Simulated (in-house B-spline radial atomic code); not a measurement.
**Pu⁶⁵⁺: starting-point dependence of G0W0 and RPA**

Aim: see how far the highest quasi-particle level and the RPA correlation energy of Pu⁶⁵⁺ depend on the orbitals that they are built on.

Program: an in-house B-spline radial atomic code, version 1. Level of theory: RPA, second order, AC-SOSEX and G0W0 (contour deformation) on a scalar-relativistic mean field, all electrons; no spin-orbit coupling, Breit or QED terms, no two-electron picture change. These are calculated values, not measurements, unless marked.

## (1) The system

* element: plutonium (Z = 94)
* charge: +65
* electrons: 29
* configuration: [Ar] 3d10 4s1
* next ion, run as well: [Ar] 3d10
* Hamiltonian: scalar-relativistic (spin-free one-electron X2C), finite nucleus
* starts: Hartree-Fock, PBE, PBEsol, SCAN, BLYP

Outer shells as boxes (Hund's rule):

Pu65+
```
[Ar] core
3d [↑↓][↑↓][↑↓][↑↓][↑↓]
4s [↑ ]
```

## (2) Hartree-Fock start

Settings of the run:

```ini
Z = 94
electrons = 29.0
configuration = [Ar] 3d10 4s1
hamiltonian = x2c
method = hf
lmax = 9
rms_radius = 5.8948
spin_polarised = True
box_radius = 1.73
intervals = 59
```

Run with:

```sh
python run_gw.py task.json out
```

The settings of every run stand in task.json; they run in order.

From the run's result record (rounded, not every field):

```text
status: converged
energies [hartree]:
  mean_field: -25798.51044
  exx_total: -25798.51044
  exchange: -339.3915744
  rpa: -2.589012
  rpa_summed: -2.5533647
  direct_second_order: -2.66118
  second_order_exchange: 0.79795401
  sosex: 0.78595385
rpa_by_multipole [hartree]: [-0.635666, -0.959592, -0.40404, -0.262065, -0.134867, -0.0797624, -0.0400335, -0.0224986, -0.010079, -0.00378428, -0.000848643, -0.000129221]
polarisability [bohr^3: independent particles, RPA]: [0.00360934, 0.00323682]
gap [hartree]: 17.63906
levels [hartree]:
  - {"name": "4s up", "occ": 1, "e": -180.1408, "sx": -5.215233, "vxc": -5.215233, "sc": -0.1143392, "z": 0.9983635, "qp": -180.2559, "tail": -0.0008384756}
  - {"name": "3d down", "occ": 1, "e": -287.0684, "sx": -12.815, "vxc": -12.815, "sc": 0.0940604, "z": 0.9981261, "qp": -286.9776, "tail": -0.003309807}
  - {"name": "3d up", "occ": 1, "e": -287.1484, "sx": -12.89368, "vxc": -12.89368, "sc": 0.0982777, "z": 0.9975632, "qp": -287.0534, "tail": -0.003307528}
  - {"name": "3p down", "occ": 1, "e": -322.5307, "sx": -14.05902, "vxc": -14.05902, "sc": 0.1871975, "z": 0.9956921, "qp": -322.3463, "tail": -0.002765422}
  - {"name": "4s down", "occ": 0, "e": -176.8908, "sx": -1.94832, "vxc": -1.94832, "sc": -0.1408918, "z": 0.9981915, "qp": -177.0326, "tail": -0.0008332227}
ion_energies [hartree]:
  mean_field: -25618.38009
  exx_total: -25618.38009
  exchange: -336.0152994
  rpa: -2.4871466
  rpa_summed: -2.4522486
  direct_second_order: -2.5521978
  second_order_exchange: 0.76039046
  sosex: 0.75013732
```

Run time: 5 s. Hardware: 1 thread, shared host.

In the record, exx_total is the Hartree-Fock functional on the start's orbitals, rpa_summed the RPA energy up to lmax and rpa the same with the tail beyond it, gap the smallest same-spin excitation energy of the start. For a level, e is the start's value, sx and sc the exchange and correlation self-energies, vxc the start's own term, z the quasi-particle weight, and qp = e + sx − vxc + sc + tail. Deeper levels of weight under 0.85 meet poles of the self-energy and are not shown.

Highest level 4s↑: -4901.88 eV in the start, -4905.01 eV after G0W0, weight 1.00.

The largest part of the RPA energy comes from multipole 1 (38 % of the sum).

## (3) PBE start

Settings: those of step 2 with these lines changed.

```diff
@@ -4,3 +4,3 @@
 hamiltonian = x2c
-method = hf
+method = pbe,pbe
 lmax = 9
```

Result record:

```text
status: converged
energies [hartree]:
  mean_field: -25802.70491
  exx_total: -25798.47919
  exchange: -339.3469511
  rpa: -2.6435609
  rpa_summed: -2.6077654
  direct_second_order: -2.7206372
  second_order_exchange: 0.81572412
  sosex: 0.80269726
rpa_by_multipole [hartree]: [-0.65237, -0.982329, -0.411482, -0.266361, -0.136668, -0.0806758, -0.0403463, -0.0226277, -0.0101256, -0.00380019, -0.000851563, -0.000129638]
polarisability [bohr^3: independent particles, RPA]: [0.00410269, 0.00363205]
gap [hartree]: 15.12013
levels [hartree]:
  - {"name": "4s up", "occ": 1, "e": -179.1295, "sx": -5.262255, "vxc": -4.245449, "sc": -0.1213767, "z": 0.9980363, "qp": -180.2686, "tail": -0.0008496979}
  - {"name": "3d down", "occ": 1, "e": -283.5073, "sx": -12.81671, "vxc": -9.244896, "sc": 0.1070969, "z": 0.9978561, "qp": -286.9753, "tail": -0.003322157}
  - {"name": "3d up", "occ": 1, "e": -283.5824, "sx": -12.89401, "vxc": -9.317598, "sc": 0.1077185, "z": 0.997178, "qp": -287.0544, "tail": -0.003320603}
  - {"name": "3p down", "occ": 1, "e": -317.838, "sx": -14.04361, "vxc": -9.346869, "sc": 0.2332177, "z": 0.933133, "qp": -322.3041, "tail": -0.00259665}
  - {"name": "4s down", "occ": 0, "e": -178.7832, "sx": -2.003821, "vxc": -3.903434, "sc": -0.1523016, "z": 0.9977453, "qp": -177.0368, "tail": -0.0008517117}
ion_energies [hartree]:
  mean_field: -25622.12141
  exx_total: -25618.34997
  exchange: -335.9639933
  rpa: -2.5351452
  rpa_summed: -2.5001082
  direct_second_order: -2.6040603
  second_order_exchange: 0.77370034
  sosex: 0.76287199
```

Run time: 5.1 s. Hardware: 1 thread, shared host.

The 4s↑ level moves from -4874.36 to -4905.36 eV (weight 1.00).

## (4) PBEsol start

Settings: those of step 3 with these lines changed.

```diff
@@ -4,3 +4,3 @@
 hamiltonian = x2c
-method = pbe,pbe
+method = pbesol
 lmax = 9
```

Result record:

```text
status: converged
energies [hartree]:
  mean_field: -25794.95106
  exx_total: -25798.48119
  exchange: -339.280584
  rpa: -2.6436419
  rpa_summed: -2.6078477
  direct_second_order: -2.7207484
  second_order_exchange: 0.81571374
  sosex: 0.80268083
rpa_by_multipole [hartree]: [-0.652415, -0.982362, -0.411492, -0.266362, -0.136667, -0.0806725, -0.0403447, -0.0226268, -0.0101253, -0.00380013, -0.000851508, -0.000129626]
polarisability [bohr^3: independent particles, RPA]: [0.00410461, 0.0036334]
gap [hartree]: 15.10664
levels [hartree]:
  - {"name": "4s up", "occ": 1, "e": -179.0847, "sx": -5.264239, "vxc": -4.200338, "sc": -0.1213447, "z": 0.9980374, "qp": -180.2708, "tail": -0.000850072}
  - {"name": "3d down", "occ": 1, "e": -283.4781, "sx": -12.81677, "vxc": -9.209692, "sc": 0.1072037, "z": 0.9978542, "qp": -286.9813, "tail": -0.003322015}
  - {"name": "3d up", "occ": 1, "e": -283.5526, "sx": -12.89335, "vxc": -9.281464, "sc": 0.1077719, "z": 0.9971592, "qp": -287.0601, "tail": -0.003320364}
  - {"name": "3p down", "occ": 1, "e": -317.781, "sx": -14.04192, "vxc": -9.282477, "sc": 0.2387835, "z": 0.8927586, "qp": -322.3041, "tail": -0.00245209}
  - {"name": "4s down", "occ": 0, "e": -178.6642, "sx": -2.004756, "vxc": -3.783315, "sc": -0.1521118, "z": 0.9977557, "qp": -177.0386, "tail": -0.0008518525}
ion_energies [hartree]:
  mean_field: -25614.45746
  exx_total: -25618.35246
  exchange: -335.9003784
  rpa: -2.5351383
  rpa_summed: -2.5001017
  direct_second_order: -2.6040679
  second_order_exchange: 0.77364124
  sosex: 0.76281195
```

It took 5 s on 1 thread, shared host.

The 4s↑ level moves from -4873.14 to -4905.42 eV (weight 1.00).

## (5) SCAN start

Settings: those of step 4 with these lines changed.

```diff
@@ -4,3 +4,3 @@
 hamiltonian = x2c
-method = pbesol
+method = scan,scan
 lmax = 9
```

Result record:

```text
status: converged
energies [hartree]:
  mean_field: -25803.24253
  exx_total: -25798.49292
  exchange: -339.3813606
  rpa: -2.6324568
  rpa_summed: -2.5968337
  direct_second_order: -2.7087103
  second_order_exchange: 0.81222044
  sosex: 0.79934036
rpa_by_multipole [hartree]: [-0.648935, -0.978864, -0.409846, -0.265264, -0.13608, -0.0803215, -0.0401636, -0.0225226, -0.0100789, -0.00378194, -0.000847502, -0.000128977]
polarisability [bohr^3: independent particles, RPA]: [0.00406845, 0.00360457]
gap [hartree]: 15.26058
levels [hartree]:
  - {"name": "4s up", "occ": 1, "e": -179.1144, "sx": -5.25053, "vxc": -4.220607, "sc": -0.1206024, "z": 0.9980685, "qp": -180.2658, "tail": -0.0008424166}
  - {"name": "3d down", "occ": 1, "e": -283.8309, "sx": -12.81564, "vxc": -9.571988, "sc": 0.105085, "z": 0.9979027, "qp": -286.9727, "tail": -0.003305884}
  - {"name": "3d up", "occ": 1, "e": -283.9298, "sx": -12.89149, "vxc": -9.66784, "sc": 0.1046265, "z": 0.9964817, "qp": -287.0521, "tail": -0.003300587}
  - {"name": "3p down", "occ": 1, "e": -318.5784, "sx": -14.05261, "vxc": -10.09811, "sc": 0.2164412, "z": 0.9920494, "qp": -322.3192, "tail": -0.002750827}
  - {"name": "4s down", "occ": 0, "e": -178.089, "sx": -1.997807, "vxc": -3.20485, "sc": -0.1498439, "z": 0.9978522, "qp": -177.0327, "tail": -0.0008452864}
ion_energies [hartree]:
  mean_field: -25622.94422
  exx_total: -25618.36415
  exchange: -336.0075577
  rpa: -2.5246051
  rpa_summed: -2.4897336
  direct_second_order: -2.5927732
  second_order_exchange: 0.77047317
  sosex: 0.75976406
```

It took 4.7 s on 1 thread, shared host.

The 4s↑ level moves from -4873.95 to -4905.28 eV (weight 1.00).

## (6) BLYP start

Settings: those of step 5 with these lines changed.

```diff
@@ -4,3 +4,3 @@
 hamiltonian = x2c
-method = scan,scan
+method = b88,lyp
 lmax = 9
```

Result record:

```text
status: converged
energies [hartree]:
  mean_field: -25804.40625
  exx_total: -25798.47733
  exchange: -339.3575985
  rpa: -2.6437653
  rpa_summed: -2.6079722
  direct_second_order: -2.7208626
  second_order_exchange: 0.81577551
  sosex: 0.80274513
rpa_by_multipole [hartree]: [-0.652559, -0.982362, -0.411489, -0.266355, -0.136662, -0.0806697, -0.0403435, -0.0226262, -0.0101251, -0.00379997, -0.000851496, -0.000129624]
polarisability [bohr^3: independent particles, RPA]: [0.00410066, 0.00363017]
gap [hartree]: 15.12199
levels [hartree]:
  - {"name": "4s up", "occ": 1, "e": -179.1639, "sx": -5.263875, "vxc": -4.28182, "sc": -0.1214642, "z": 0.9980329, "qp": -180.2682, "tail": -0.0008499696}
  - {"name": "3d down", "occ": 1, "e": -283.5065, "sx": -12.81726, "vxc": -9.246643, "sc": 0.1071241, "z": 0.9978561, "qp": -286.9733, "tail": -0.003321904}
  - {"name": "3d up", "occ": 1, "e": -283.5792, "sx": -12.89427, "vxc": -9.316788, "sc": 0.1077302, "z": 0.99717, "qp": -287.0523, "tail": -0.003320268}
  - {"name": "3p down", "occ": 1, "e": -317.8349, "sx": -14.0435, "vxc": -9.345936, "sc": 0.2321291, "z": 0.940011, "qp": -322.303, "tail": -0.002617205}
  - {"name": "4s down", "occ": 0, "e": -178.7967, "sx": -1.999414, "vxc": -3.910964, "sc": -0.1520676, "z": 0.997745, "qp": -177.0381, "tail": -0.0008497971}
ion_energies [hartree]:
  mean_field: -25623.81807
  exx_total: -25618.34832
  exchange: -335.9758723
  rpa: -2.5353071
  rpa_summed: -2.5002718
  direct_second_order: -2.6042364
  second_order_exchange: 0.77373437
  sosex: 0.76290405
```

Run time: 4.3 s. Hardware: 1 thread, shared host.

The 4s↑ level moves from -4875.30 to -4905.35 eV (weight 1.00).

## (7) Comparison

```csv
start,level,mean field (eV),G0W0 (eV),weight,RPA (hartree),RPA+SOSEX (hartree),"α, direct RPA (bohr³)",time,miss (eV)
Hartree-Fock,4s↑,-4901.88,-4905.01,0.998,-2.58901,-1.80306,0.003237,5 s,+15.0
PBE,4s↑,-4874.36,-4905.36,0.998,-2.64356,-1.84086,0.003632,5.1 s,+15.4
PBEsol,4s↑,-4873.14,-4905.42,0.998,-2.64364,-1.84096,0.003633,5 s,+15.4
SCAN,4s↑,-4873.95,-4905.28,0.998,-2.63246,-1.83312,0.003605,4.7 s,+15.3
BLYP,4s↑,-4875.30,-4905.35,0.998,-2.64377,-1.84102,0.003630,4.3 s,+15.3
```

The miss is the G0W0 removal energy (the level with its sign changed) less the tabulated theoretical ionisation energy, 4890.0 ± 30 eV. Times are single runs on a shared host.

Energy to remove one electron as a difference of total energies (eV), each species on its own start:

```csv
start,mean field,HF functional,RPA,RPA+SOSEX,second order
Hartree-Fock,4901.6,4901.6,4904.4,4903.4,4903.5
PBE,4913.9,4901.6,4904.5,4903.4,4903.6
PBEsol,4911.5,4901.6,4904.5,4903.4,4903.6
SCAN,4906.2,4901.6,4904.5,4903.4,4903.6
BLYP,4914.1,4901.6,4904.5,4903.4,4903.6
```

## (8) Summary of results

| quantity | value |
| --- | --- |
| highest level, mean field (range over the runs) | -4901.88 to -4873.14 eV |
| highest level, G0W0 (range over the runs) | -4905.42 to -4905.01 eV |
| RPA correlation energy | -2.644 to -2.589 hartree |
| RPA+SOSEX | -1.8410 to -1.8031 hartree |
| tabulated theoretical ionisation energy (4s shell) | 4890.0 ± 30 eV (NIST Atomic Spectra Database, ionization energies) |
| G0W0 removal energy less that value | +15.0 to +15.4 eV |

In words: G0W0 turns a spread of 28.7 eV among the starts into one of 0.40 eV, 1.4 % of it. Starts without exact exchange bind the level too weakly, through self-interaction, and G0W0 pulls it down by 30 to 32 eV. RPA gives the most correlation on BLYP and the least on Hartree-Fock (2.1 % apart). All G0W0 removal energies agree with the tabulated theoretical ionisation energy, 4890.0 ± 30 eV, within its uncertainty. Read as a removal energy, the bare PBE level is off by -15.6 eV (-0.32 %) and the nearest bare level, Hartree-Fock's, by +11.9 eV. As differences of total energies the mean miss over the starts is 19 eV for mean field, 14 eV for RPA, 13 eV for RPA+SOSEX. The reference's uncertainty exceeds the spread between them.
